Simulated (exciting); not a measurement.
**ErH: single point with LDA**

The system is ErH.

```
Er H
1.0
     0.00000    2.43585    2.43585
     2.43585    0.00000    2.43585
     2.43585    2.43585    0.00000
Er H
1 1
Direct
  0.00000 0.00000 0.00000
  0.50000 0.50000 0.50000
```

The cell comes from a database or a generator and needn't be the stable form of this composition.

| Item | Value |
| --- | --- |
| Program | exciting (release sodium) |
| Task | single point |
| Functional | LDA |
| Potentials or basis | all-electron LAPW+lo, shipped species files, valence relativity zora |
| rgkmax | 5 |
| k mesh | 9 × 9 × 9 |
| Occupations | gaussian, width 0.02 eV |
| Spin | collinear spin, ferromagnetic start |
| outputlevel | high |
| reducebf | 0.5 |
| gmaxvr (cutoff of density and potential) | 14 1/bohr |
| lmaxapw (and lmaxmat) | 10 |
| lmaxvr | 8 |
| nempty | 26 |
| Valence relativity | zora |
| epsengy | 1e-05 Ha |
| epspot | 1e-05 Ha |
| maxscl | 90 |
| Muffin-tin radii | Er 2.3, H 1.1 bohr |

The band gap on the k mesh is none (metal or under the smearing width). The net moment is 2.38 μB per cell, the site moments are Er +2.40; H -0.00 μB and the all electrons inside the program's atomic spheres are Er 65.40; H 0.49 (radii Er 2.3, H 1.1 bohr).

Levels at points of the mesh, in eV from the Fermi level:
Spin up:
```
           k point  band 10  band 11  band 12  band 13  band 14  band 15  band 16  band 17
(0.00, 0.00, 0.00)    -1.46    -1.46    -1.46     2.66     2.66     2.66     5.16     5.16
```
Spin down:
```
           k point  band 7  band 8  band 9  band 10  band 11  band 12  band 13  band 14
(0.00, 0.00, 0.00)   -0.10   -0.10   -0.07    -0.05    -0.05    -0.05     2.86     2.86
```

Run time: 4.1 min on 1 thread of Arm Neoverse V2 (shared host), peak memory 0.16 GiB.

Caveat: the magnetic or orbital state may not be the lowest; the log's total energy holds no entropy term; the free energy is that total less TS from the occupations; this treatment of relativity tilts energy against volume in heavier elements, by up to 2 % in the volume; spin-orbit coupling is left out, which moves the levels of the heavy elements; without U or exact exchange the f levels are misplaced, which can close gaps and shift moments and volumes. The state reached can hang on the start; a lower one may exist.
